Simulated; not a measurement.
**GeF5: a trial structure relaxed**

Where does this trial cell of GeF5 go when cell and atoms are let free?

Program: an electronic-structure code. Level of theory: DFT PBE, scalar-relativistic, plane waves, PAW. These are calculated values, not measurements.

### 1 The structure to begin with

It takes space group P-6m2 (No. 187, hexagonal). Conventional cell: a = 2.807 Å, b = 2.807 Å, c = 14.185 Å, α = 90.00°, β = 90.00°, γ = 120.00°. Around Ge (site symmetry -6m2) lie 6 Ge at 2.81 Å and 6 F at 2.85 Å. F (site symmetry 3m) is surrounded by 9 F at 2.81 to 2.88 Å and 3 Ge at 2.85 Å. Around F (site symmetry 3m) lie 12 F at 2.81 to 2.88 Å. Around F (site symmetry -6m2) lie 12 F at 2.81 to 2.87 Å.

As a file:

```xyz
6
Lattice="2.8070 0.0000 0.0000 -1.4035 2.4310 0.0000 0.0000 0.0000 14.1848" Properties=species:S:1:pos:R:3 pbc="T T T"
Ge    0.0000    0.0000    0.0000
F     1.4035    0.8103   11.8436
F     0.0000    0.0000    9.4658
F     1.4035    0.8103    7.0924
F     0.0000    0.0000    4.7190
F     1.4035    0.8103    2.3412
```

Recipe of the guess: species swapped into a database cell of Mg5Cd (P-6m2, No. 187), with F on the Mg sites and Ge on the Cd sites. Its size is a rough estimate.

### 2 Probe: one point on a coarse mesh

File input.yaml:

```yaml
crystal:
  lattice:
    - [2.80703493, 0.0, 0.0]
    - [-1.40351747, 2.43096356, 0.0]
    - [0.0, 0.0, 14.18476335]
  atoms:
    - { symbol: Ge, position: [0.0, 0.0, 0.0] }
    - { symbol: F, position: [0.66666667, 0.33333333, 0.834952] }
    - { symbol: F, position: [0.0, 0.0, 0.66732103] }
    - { symbol: F, position: [0.66666667, 0.33333333, 0.5] }
    - { symbol: F, position: [0.0, 0.0, 0.33267897] }
    - { symbol: F, position: [0.66666667, 0.33333333, 0.165048] }
basis:
  ecutwfc: 420
kpoints:
  mp_grid: { grid: [6, 6, 2] }
hamiltonian:
  xc: pbe
scf:
  occupations: { method: gaussian, width: 0.1 }
  lower_state_search: "off"
output:
  forces: true
  stress: true
  eigenvalues: true
```

On the command line:

```
$ dft run input.yaml --threads 1 --pin off --max-ram 2560MiB --backend cpu --events-out ev --progress --plain --runs-dir out
```

Output, cut to the lines that bear on the results:

```text
Warning: RAYON_NUM_THREADS=1 ignored (pool sized by the plan → 1); use --threads N
[...]
Pseudopotentials: kind: paw
Pseudopotential: Ge, paw, valence charge 14, recommended cutoff 420 eV (normal), Ge.paw
Pseudopotential: F, paw, valence charge 7, recommended cutoff 420 eV (normal), F.paw
Functional definition: PBE
[...]
Crystal: 6 atoms, lattice volume = 96.794 Å³
Basis set: ecut = 420 eV, 1883 PW (Γ), exchange–correlation on 40×40×192 points (8 copies of the dense FFT grid, shifted against one another)
Bands: 31, of which v1, the nominal top of the filled ones, is band 25 counted from 1 (24 counted from 0)
Symmetry: 12 space group operations
Space group: P-6m2 (ITA 187), of the structure as read, at distance tolerance 4.6e-5 Å
[...]
SCF converged after 11 iterations
Free energy (F): -8319.462993 eV
[...]
E sigma→0 (E₀):  -8319.393739 eV
Entropy (-TS):   -0.138507 eV (-23.085 meV/atom)
Fermi energy:    -1.738686 eV
[...]
--- Forces (eV/Å), atoms counted from 1 ---
  atom   1  Ge     0.00000000    -0.00000000    -0.00000000
  atom   2  F      0.00000000     0.00000000     1.81438816
  atom   3  F      0.00000000    -0.00000000    -0.16242500
  atom   4  F     -0.00000000     0.00000000     0.00000000
  atom   5  F      0.00000000    -0.00000000     0.16242500
  atom   6  F     -0.00000000     0.00000000    -1.81438816
[...]
--- Stress (GPa, compression-positive) ---
       -2.508746       0.000000      -0.000000
        0.000000      -2.508746       0.000000
       -0.000000       0.000000     -16.542148
  P = ⅓ Tr σ = -7.1865 GPa (-71.865 kbar)
--- Band table (eV; the first three rows and the last of 14) ---
[...]
```

It took 7.1 s on 1 thread of Intel Xeon at 2.50GHz (Skylake/Cascade Lake), shared host; peak memory 0.34 GiB.

The probe gives pressure -7.2 GPa, largest force 1.81 eV/Å, gap on this mesh none (metal). A cheap, loose relaxation comes first.

### 3 A loose first relaxation

Changes to input.yaml since step 2:

```diff
@@ -25 +25,6 @@
   eigenvalues: true
+relax:
+  adjacent_minimum: "off"
+  f_tol: 0.04
+  max_steps: 70
+  cell: { stress_tol: 0.4 }
```

On the command line:

```
$ dft run input.yaml --threads 1 --pin off --max-ram 2560MiB --backend cpu --events-out ev --progress --plain --runs-dir out
```

Output:

```text
Warning: RAYON_NUM_THREADS=1 ignored (pool sized by the plan → 1); use --threads N
Engine: dft, x86_64-unknown-linux-gnu
[... 4 set-up lines as earlier in the session ...]
  parameter kappa = 0.804
  parameter beta = 0.06672455060314922
  exchange = pbe_x(kappa = kappa, mu = beta*pi^2/3)
  correlation = pbe_c(beta = beta)
Crystal: 6 atoms, lattice volume = 96.794 Å³
Basis set: ecut = 420 eV, 1883 PW (Γ), exchange–correlation on 40×40×192 points (8 copies of the dense FFT grid, shifted against one another)
Bands: 31, of which v1, the nominal top of the filled ones, is band 25 counted from 1 (24 counted from 0)
[... 2 set-up lines as earlier in the session ...]
k-points: 14 of 72 (time reversal used)
Non-local potential: Ge, projectors of the file, l = 0: 2, l = 1: 2, l = 2: 3, l = 3: 1
Non-local potential: F, projectors of the file, l = 0: 2, l = 1: 2, l = 2: 1
PAW form: soft (Blöchl's): semilocal exchange-correlation on the pseudo side does not see the compensation charge
PAW one-centre angular grid: Ge, 590 points (default); XC on 64 Gauss nodes
PAW one-centre angular grid: F, 110 points (default); XC on 64 Gauss nodes
Initial density: superposition of atomic densities (neutral atoms: chi_scale 0, normalization atom), corrected by the library's trained network
Initial wavefunctions: pseudopotential atomic-orbital guess
Functional: x = pbe(κ = 0.804, μ = 0.2195149727645171), c = pbe(β = 0.06672455060314922)
SCF iter   1: F=—  HF=-8319.634259 eV  |F-HF|=—  |Δ(HF+E_count)|=         —  Δρ=3.91e-2  dr2=1.02e1  ethr=1.77e-3  ⟨swp⟩=7.1  Hψ=1934  notcnv=0  defer=1
preconditioner: auto → LDOS  [metal: Δε(μ)=0.026 eV  Ē_g=15.558 eV  σ=0.100 eV  W_gap=0.15  n_scr=10 (ndim 8)  ℏωp=26.4 eV  f_vac=0.117  D(μ)=23.79/eV (n_scr^D=444)  β→1.0]
SCF iter   2: F=—  HF=-8319.453558 eV  |F-HF|=—  |Δ(HF+E_count)|=   1.81e-1  Δρ=1.07e-2  dr2=1.55e-1  ethr=1.77e-3  ⟨swp⟩=2.0  Hψ=600  notcnv=0  defer=8
SCF iter   3: F=—  HF=-8319.467007 eV  |F-HF|=—  |Δ(HF+E_count)|=   1.34e-2  Δρ=1.28e-2  dr2=9.02e-2  ethr=3.16e-4  ⟨swp⟩=2.0  Hψ=542  notcnv=0  defer=8
SCF iter   4: F=—  HF=-8319.463858 eV  |F-HF|=—  |Δ(HF+E_count)|=   3.15e-3  Δρ=7.43e-3  dr2=4.22e-2  ethr=1.84e-4  ⟨swp⟩=1.0  Hψ=426  notcnv=0  defer=8
SCF iter   5: F=—  HF=-8319.463184 eV  |F-HF|=—  |Δ(HF+E_count)|=   6.74e-4  Δρ=4.49e-3  dr2=1.91e-2  ethr=8.61e-5  ⟨swp⟩=1.0  Hψ=426  notcnv=0  defer=8
SCF iter   6: F=—  HF=-8319.462864 eV  |F-HF|=—  |Δ(HF+E_count)|=   3.20e-4  Δρ=2.39e-3  dr2=1.90e-3  ethr=3.90e-5  ⟨swp⟩=1.0  Hψ=426  notcnv=0  defer=8
SCF iter   7: F=—  HF=-8319.462704 eV  |F-HF|=—  |Δ(HF+E_count)|=   1.60e-4  Δρ=4.37e-4  dr2=2.77e-4  ethr=3.88e-6  ⟨swp⟩=1.0  Hψ=426  notcnv=0  defer=8
SCF iter   8: F=—  HF=-8319.462717 eV  |F-HF|=—  |Δ(HF+E_count)|=   1.26e-5  Δρ=1.07e-4  dr2=1.62e-5  ethr=5.66e-7  ⟨swp⟩=1.0  Hψ=426  notcnv=0  defer=8
SCF iter   9: F=—  HF=-8319.462993 eV  |F-HF|=—  |Δ(HF+E_count)|=   2.76e-4  Δρ=5.01e-5  dr2=6.78e-6  ethr=3.31e-8  ⟨swp⟩=1.0  Hψ=427  notcnv=0  defer=8
SCF iter  10: F=—  HF=-8319.462993 eV  |F-HF|=—  |Δ(HF+E_count)|=   9.33e-8  Δρ=1.16e-5  dr2=2.12e-7  ethr=1.38e-8  ⟨swp⟩=1.0  Hψ=426  notcnv=0  defer=8
SCF iter  11: F=-8319.462993 eV  HF=-8319.462993 eV  |F-HF|=3.23e-8  |Δ(HF+E_count)|=   2.42e-8  Δρ=5.12e-6  dr2=3.68e-8  ethr=2.04e-10  ⟨swp⟩=7.0  Hψ=1574  notcnv=0
SCF 1 converged in 11 iterations: F = -8319.462993 eV  dr2 = 3.68e-8
relax step   1: F+E_penalty+E_count = -8319.46299300 eV  Δ(F+E_penalty+E_count) = +0.000e0 eV  max|allowed force component| = 1.814e0 eV/Å  Δτ_max = 0.0000 Å  P = -7.187 GPa  Ω = 96.794 Å³  (11 SCF iters, dr2 threshold 1.00e-7 eV, accepted)
[... from here on, the SCF cycles and remarks between the steps are left out ...]
relax step   2: F+E_penalty+E_count = -8320.91837780 eV  Δ(F+E_penalty+E_count) = -1.455e0 eV  max|allowed force component| = 2.722e0 eV/Å  Δτ_max = 0.1973 Å  P = -6.877 GPa  Ω = 91.057 Å³  energy of the carried Pulay correction = +2.461e-2 eV  (19 SCF iters, dr2 threshold 6.00e-7 eV, accepted)
relax step   3: F+E_penalty+E_count = -8322.51394024 eV  Δ(F+E_penalty+E_count) = -1.596e0 eV  max|allowed force component| = 2.428e0 eV/Å  Δτ_max = 0.1954 Å  P = -4.580 GPa  Ω = 86.930 Å³  energy of the carried Pulay correction = +4.326e-2 eV  (11 SCF iters, dr2 threshold 6.00e-7 eV, accepted)
relax step   4: F+E_penalty+E_count = -8323.51459802 eV  Δ(F+E_penalty+E_count) = -1.001e0 eV  max|allowed force component| = 6.902e-1 eV/Å  Δτ_max = 0.1950 Å  P = +1.083 GPa  Ω = 84.055 Å³  energy of the carried Pulay correction = +5.676e-2 eV  (10 SCF iters, dr2 threshold 6.00e-7 eV, accepted)
relax step   5: F+E_penalty+E_count = -8324.06482200 eV  Δ(F+E_penalty+E_count) = -5.502e-1 eV  max|allowed force component| = 6.266e-1 eV/Å  Δτ_max = 0.1950 Å  P = +2.762 GPa  Ω = 85.623 Å³  energy of the carried Pulay correction = +4.935e-2 eV  (12 SCF iters, dr2 threshold 6.00e-7 eV, accepted)
relax step   6: F+E_penalty+E_count = -8324.47910111 eV  Δ(F+E_penalty+E_count) = -4.143e-1 eV  max|allowed force component| = 4.016e-1 eV/Å  Δτ_max = 0.1991 Å  P = +1.119 GPa  Ω = 87.719 Å³  energy of the carried Pulay correction = +3.963e-2 eV  (12 SCF iters, dr2 threshold 6.00e-7 eV, accepted)
relax step   7: F+E_penalty+E_count = -8324.61687088 eV  Δ(F+E_penalty+E_count) = -1.378e-1 eV  max|allowed force component| = 7.188e-2 eV/Å  Δτ_max = 0.1949 Å  P = +0.822 GPa  Ω = 87.843 Å³  energy of the carried Pulay correction = +3.906e-2 eV  (11 SCF iters, dr2 threshold 6.00e-7 eV, accepted)
relax step   8: F+E_penalty+E_count = -8324.61493505 eV  Δ(F+E_penalty+E_count) = +1.936e-3 eV  max|allowed force component| = 4.449e-2 eV/Å  Δτ_max = 0.0036 Å  P = -0.714 GPa  Ω = 88.783 Å³  energy of the carried Pulay correction = +3.479e-2 eV  (12 SCF iters, dr2 threshold 6.00e-7 eV, accepted)
relax step   9: F+E_penalty+E_count = -8324.62214399 eV  Δ(F+E_penalty+E_count) = -7.209e-3 eV  max|allowed force component| = 3.814e-2 eV/Å  Δτ_max = 0.0106 Å  P = +0.018 GPa  Ω = 87.766 Å³  energy of the carried Pulay correction = +3.942e-2 eV  (13 SCF iters, dr2 threshold 6.00e-7 eV, accepted)
relax step  10: F+E_penalty+E_count = -8324.83131544 eV  Δ(F+E_penalty+E_count) = -2.092e-1 eV  max|allowed force component| = 5.332e-2 eV/Å  Δτ_max = 0.0000 Å  P = +3.208 GPa  Ω = 87.766 Å³  stress off target by 4.90e0 GPa  SCF on the basis re-selected at this cell (its energy is not comparable with the rows above)  (11 SCF iters)
relax step  11: F+E_penalty+E_count = -8324.95870316 eV  Δ(F+E_penalty+E_count) = -1.274e-1 eV  max|allowed force component| = 2.636e-1 eV/Å  Δτ_max = 0.0231 Å  P = +2.662 GPa  Ω = 87.090 Å³  energy of the carried Pulay correction = +4.831e-3 eV  (11 SCF iters, dr2 threshold 6.00e-7 eV, accepted)
relax step  12: F+E_penalty+E_count = -8324.97364841 eV  Δ(F+E_penalty+E_count) = -1.495e-2 eV  max|allowed force component| = 1.202e-1 eV/Å  Δτ_max = 0.1035 Å  P = -1.086 GPa  Ω = 87.722 Å³  energy of the carried Pulay correction = +3.086e-3 eV  (13 SCF iters, dr2 threshold 6.00e-7 eV, accepted)
relax step  13: F+E_penalty+E_count = -8324.98561920 eV  Δ(F+E_penalty+E_count) = -1.197e-2 eV  max|allowed force component| = 1.558e-2 eV/Å  Δτ_max = 0.0625 Å  P = +0.308 GPa  Ω = 88.346 Å³  energy of the carried Pulay correction = -7.106e-4 eV  (8 SCF iters, dr2 threshold 6.00e-7 eV, accepted)
relax step  14: F+E_penalty+E_count = -8324.98173904 eV  Δ(F+E_penalty+E_count) = +3.880e-3 eV  max|allowed force component| = 3.560e-2 eV/Å  Δτ_max = 0.0159 Å  P = -0.064 GPa  Ω = 89.328 Å³  energy of the carried Pulay correction = -5.325e-3 eV  (10 SCF iters, dr2 threshold 5.25e-7 eV, accepted)
relax step  15: F+E_penalty+E_count = -8325.02787485 eV  Δ(F+E_penalty+E_count) = -4.614e-2 eV  max|allowed force component| = 3.951e-2 eV/Å  Δτ_max = 0.0000 Å  P = +0.761 GPa  Ω = 89.328 Å³  stress off target by 1.24e0 GPa  SCF on the basis re-selected at this cell (its energy is not comparable with the rows above)  (9 SCF iters)
relax step  16: F+E_penalty+E_count = -8325.04326431 eV  Δ(F+E_penalty+E_count) = -1.539e-2 eV  max|allowed force component| = 4.551e-2 eV/Å  Δτ_max = 0.0560 Å  P = +0.108 GPa  Ω = 88.152 Å³  energy of the carried Pulay correction = +6.068e-3 eV  (8 SCF iters, dr2 threshold 6.00e-7 eV, accepted)
relax step  17: F+E_penalty+E_count = -8325.04059987 eV  Δ(F+E_penalty+E_count) = +2.664e-3 eV  max|allowed force component| = 4.706e-3 eV/Å  Δτ_max = 0.0196 Å  P = +0.033 GPa  Ω = 88.917 Å³  energy of the carried Pulay correction = +2.622e-3 eV  (10 SCF iters, dr2 threshold 1.29e-7 eV, accepted)
relax step  18: F+E_penalty+E_count = -8325.04164527 eV  Δ(F+E_penalty+E_count) = -1.045e-3 eV  max|allowed force component| = 4.716e-3 eV/Å  Δτ_max = 0.0000 Å  P = +0.057 GPa  Ω = 88.917 Å³  stress off target by 2.40e-1 GPa  SCF on the basis re-selected at this cell (its energy is not comparable with the rows above)  (8 SCF iters)
basis re-selected at this cell: Δ(F+E_penalty+E_count) = -1.045e-3 eV, ΔP = +0.024 GPa vs the last step (what re-selecting the basis moved, of the pressure what is left beyond the Pulay correction that the steps carried, after the strain that the cell walked since its last selection, with what the two solves' SCF thresholds leave and, on support functions, any second-order correction that the steps lacked; it is no measure of the basis error at this ecutwfc). This SCF's stress stands 2.40e-1 GPa from its target on what of the cell is left free (relax.cell.stress_tol is 4.00e-1 GPa) and its largest allowed force component is 4.72e-3 eV/Å (relax.f_tol is 4.00e-2 eV/Å): within both
SCF converged after 8 iterations
Free energy (F): -8325.041645 eV
Harris-Foulkes:  -8325.041645 eV  (|F-HF|=1.07e-9)
Internal energy: -8324.982724 eV  (E = F + TS)
E sigma→0 (E₀):  -8325.012184 eV
Entropy (-TS):   -0.058922 eV (-9.820 meV/atom)
Fermi energy:    0.127315 eV
--- Per-component energies (eV) ---
  E_band       = -514.699513
  E_kinetic    = 1117.760828
  E_local      = -5992.571903  (includes V_loc(G=0)·N_el)
  E_nonlocal   = 780.282765
  E_hartree    = 2381.824727
  E_xc         = -465.390957
  E_vxc        = -563.250666  (∫ρ·V_xc dr)
  E_paw        = -3008.073020  (= ΣΔE_a)
  E_vpaw       = -620.580247  (= ΣTr[D̂ρ^β])
  E_aug_tail   = 0.010639  (compensation charges beyond the density's cutoff)
  E_ewald      = -3138.825803
  E_smearing   = -0.058922  (= −TS)
  E_closure    = 0.000000  (closes the sum)
  Σ components = -8325.041645   (vs F -8325.041645, Δ=0.00e0)
--- Forces (eV/Å), atoms counted from 1 ---
  atom   1  Ge     0.00000000    -0.00000000     0.00000000
  atom   2  F     -0.00000000     0.00000000     0.00396118
  atom   3  F     -0.00000000     0.00000000    -0.00471586
  atom   4  F      0.00000000    -0.00000000     0.00000000
  atom   5  F     -0.00000000     0.00000000     0.00471586
  atom   6  F     -0.00000000     0.00000000    -0.00396118
  max |Σ_I F_I| component: 1.30e-16 eV/Å
--- Stress (GPa, compression-positive) ---
        0.206386      -0.000000       0.000000
       -0.000000       0.206386      -0.000000
        0.000000      -0.000000      -0.240477
  P = ⅓ Tr σ = 0.0574 GPa (0.574 kbar)
--- Band table (eV; the first three rows and the last of 14) ---
  k-point 0: bands = ["-23.8910", "-23.8910", "-23.8724", "-23.8477", "-23.8477", "-22.1455", "-21.5089", "-21.2687", "-19.6577", "-19.1662", "-7.1968", "-3.2642", "-3.2642", "-2.6700", "-2.6700", "-2.1632", "-2.0873", "-2.0793", "-2.0793", "-1.7113", "-1.2779", "-0.6525", "-0.6525", "-0.1522", "-0.1522", "-0.0226", "3.6862", "7.1797", "7.1797", "10.2607", "12.2991"]
[... 3 lines left out ...]
--- Relaxed structure (15 steps of the walk, 15 accepted, 3 SCFs on fresh bases) ---
  F+E_penalty+E_count = -8325.04164527 eV   max|allowed force component| = 4.716e-3 eV/Å   (the final SCF, on the basis selected at the relaxed cell)
  cell:  # Å, volume = 88.9175 Å³
    - [3.3209531992823504, 3.415264151963848e-9, -8.342071800310261e-18]
    - [-1.6604766025988809, 2.876029833650089, 4.171035907584742e-18]
    - [-4.215491337125371e-17, -6.966396754506685e-33, 9.309598746612611]
  atoms:
    - { symbol: Ge, position: [-9.251858607474721e-18, -1.850371700815425e-17, 1.1414185801309263e-18] }
    - { symbol: F, position: [0.6666666666666667, 0.3333333333333333, 0.870491941294893] }
    - { symbol: F, position: [-1.350744185859041e-17, -1.850371700310073e-17, 0.6218090390787123] }
    - { symbol: F, position: [0.6666666666666667, 0.3333333333333333, 0.49999999999999994] }
    - { symbol: F, position: [-4.996275356358942e-18, -1.8503717013207677e-17, 0.3781909609212877] }
    - { symbol: F, position: [0.6666666666666667, 0.3333333333333333, 0.12950805870510695] }
```

Run time: 2.6 min. Hardware: 1 thread of Intel Xeon at 2.50GHz (Skylake/Cascade Lake), shared host; peak memory 0.37 GiB.

Step by step:

```
step  energy from step 1 (eV/cell)  largest force component (eV/Å)  pressure (GPa)  volume (Å³)
   1                        0.0000                          1.8144           -7.19        96.79
   2                       -1.4554                          2.7221           -6.88        91.06
   3                       -3.0509                          2.4281           -4.58        86.93
   4                       -4.0516                          0.6902            1.08        84.05
   5                       -4.6018                          0.6266            2.76        85.62
   6                       -5.0161                          0.4016            1.12        87.72
   7                       -5.1539                          0.0719            0.82        87.84
   8                       -5.1519                          0.0445           -0.71        88.78
   9                       -5.1592                          0.0381            0.02        87.77
  10                       -5.3683                          0.0533            3.21        87.77
  11                       -5.4957                          0.2636            2.66        87.09
  12                       -5.5107                          0.1202           -1.09        87.72
  13                       -5.5226                          0.0156            0.31        88.35
  14                       -5.5187                          0.0356           -0.06        89.33
  15                       -5.5649                          0.0395            0.76        89.33
  16                       -5.5803                          0.0455            0.11        88.15
  17                       -5.5776                          0.0047            0.03        88.92
  18                       -5.5787                          0.0047            0.06        88.92
```

Step 1 is the start. Steps 10, 15, 18 each repeat the geometry before them on a plane-wave basis chosen anew, so the energy can jump there without any move. The walk judges its steps with a correction for the finite basis (Pulay term) that this column leaves out, so accepted steps can climb here and lower ones be refused.

|  | before | after | change |
| --- | --- | --- | --- |
| a (Å) | 2.807 | 3.321 | +18.3 % |
| b (Å) | 2.807 | 3.321 | +18.3 % |
| c (Å) | 14.185 | 9.310 | -34.4 % |
| volume (Å³/atom) | 16.13 | 14.82 | -8.1 % |
| shortest distance (Å) | 2.807 | 2.228 | -20.6 % |
| space group (0.01 Å) | P-6m2 | P-6m2 | same |

Forces and stress were held to the start's 12 operations: a distortion of lower symmetry was not tested.

[end of part 1 of 2]
